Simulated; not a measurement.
# PrBOs4: what a guessed cell relaxes into

The task: take a trial cell of PrBOs4 to zero force and stress.

Method: DFT PBE, scalar-relativistic, plane waves, PAW; 4f electrons in the core of a trivalent norm-conserving potential.

### Step 1. The structure to begin with

It takes space group P4/mmm (No. 123, tetragonal). Conventional cell: a = 4.334 Å, b = 4.334 Å, c = 6.185 Å, α = 90.00°, β = 90.00°, γ = 90.00°. Pr (site symmetry 4/mmm) is surrounded by 8 Os at 2.71 Å. B (site symmetry 4/mmm) has 8 Os at 2.62 Å in its first shell of neighbours. Os (site symmetry 2mm) is surrounded by 2 B at 2.62 Å and 2 Pr at 2.71 Å and 5 Os at 2.93 to 3.06 Å.

Structure file:

```cif
data_structure
_symmetry_space_group_name_H-M 'P 1'
_symmetry_Int_Tables_number 1
_cell_length_a 4.3343
_cell_length_b 4.3343
_cell_length_c 6.1853
_cell_angle_alpha 90.000
_cell_angle_beta 90.000
_cell_angle_gamma 90.000
_cell_volume 116.20
loop_
_atom_site_label
_atom_site_type_symbol
_atom_site_fract_x
_atom_site_fract_y
_atom_site_fract_z
_atom_site_occupancy
Pr1 Pr 0.50000 0.50000 0.50000 1
B1 B 0.00000 0.00000 0.00000 1
Os1 Os 0.50000 0.00000 0.76288 1
Os2 Os 0.00000 0.50000 0.23712 1
Os3 Os 0.50000 0.00000 0.23712 1
Os4 Os 0.00000 0.50000 0.76288 1
```

A structure generator made this guess: species swapped into a database cell of Na4TeSe (P4/mmm, No. 123), with Os on the Na sites, Pr on the Te sites and B on the Se sites. The dimensions are guesses.

### Step 2. A first look at the guess

input.yaml

```yaml
crystal:
  lattice:
    - [4.33430796, 0.0, 0.0]
    - [0.0, 4.33430796, 0.0]
    - [0.0, 0.0, 6.18527567]
  atoms:
    - { symbol: Pr, position: [0.5, 0.5, 0.5] }
    - { symbol: B, position: [0.0, 0.0, 0.0] }
    - { symbol: Os, position: [0.5, 0.0, 0.76287591] }
    - { symbol: Os, position: [0.0, 0.5, 0.23712409] }
    - { symbol: Os, position: [0.5, 0.0, 0.23712409] }
    - { symbol: Os, position: [0.0, 0.5, 0.76287591] }
basis:
  ecutwfc: 660
kpoints:
  mp_grid: { grid: [4, 4, 4] }
hamiltonian:
  xc: pbe
  pseudopotentials:
    kind: paw
    paw: { Pr: "pseudopotentials/pbe/nc/lanthanide_3plus/Pr.nc.paw" }
scf:
  occupations: { method: gaussian, width: 0.1 }
  lower_state_search: "off"
output:
  forces: true
  stress: true
  eigenvalues: true
```

On the command line:

```bash
$ dft run input.yaml --threads 1 --pin off --max-ram 2560MiB --backend cpu --events-out ev --progress --plain --runs-dir out
```

Standard output (excerpt; [...] marks lines left out):

```text
Warning: RAYON_NUM_THREADS=1 ignored (pool sized by the plan → 1); use --threads N
Pr: read from a norm-conserving record beside PAW files; such a site has no one-centre terms, and under a hybrid no exact exchange with its core (scaled_semilocal), whatever hamiltonian.pseudopotentials.frozen_core_exchange says
[...]
Pseudopotentials: kind: paw
Pseudopotential: Pr, nc, valence charge 11, recommended cutoff 653.07327 eV (normal), <dir>
Pseudopotential: B, paw, valence charge 3, recommended cutoff 420 eV (normal), B.paw
Pseudopotential: Os, paw, valence charge 16, recommended cutoff 420 eV (normal), Os.paw
Functional definition: PBE
[...]
Crystal: 6 atoms, lattice volume = 116.198 Å³
[...]
SCF converged after 10 iterations
Free energy (F): -46685.181645 eV
[...]
E sigma→0 (E₀):  -46685.152121 eV
Entropy (-TS):   -0.059048 eV (-9.841 meV/atom)
Fermi energy:    14.885206 eV
[...]
--- Forces (eV/Å), atoms counted from 1 ---
  atom   1  Pr     0.00000000     0.00000000     0.00000000
  atom   2  B     -0.00000000     0.00000000     0.00000000
  atom   3  Os     0.00000000     0.00000000     3.70947201
  atom   4  Os     0.00000000     0.00000000    -3.70947201
  atom   5  Os     0.00000000     0.00000000    -3.70947201
  atom   6  Os     0.00000000     0.00000000     3.70947201
[...]
--- Stress (GPa, compression-positive) ---
      -17.355392       0.000000       0.000000
        0.000000     -17.355392       0.000000
        0.000000       0.000000     -14.536727
  P = ⅓ Tr σ = -16.4158 GPa (-164.158 kbar)
--- Band table (eV; the first three rows and the last of 18) ---
[...]
```

Run time: 12 s. Hardware: 1 thread of Intel Xeon at 2.70GHz, shared host; peak memory 0.5 GiB.

From the probe: pressure -16.4 GPa, largest force 3.71 eV/Å, gap on this mesh none (metal). A cheap, loose relaxation comes first.

(Continued in part 2 of 4.)
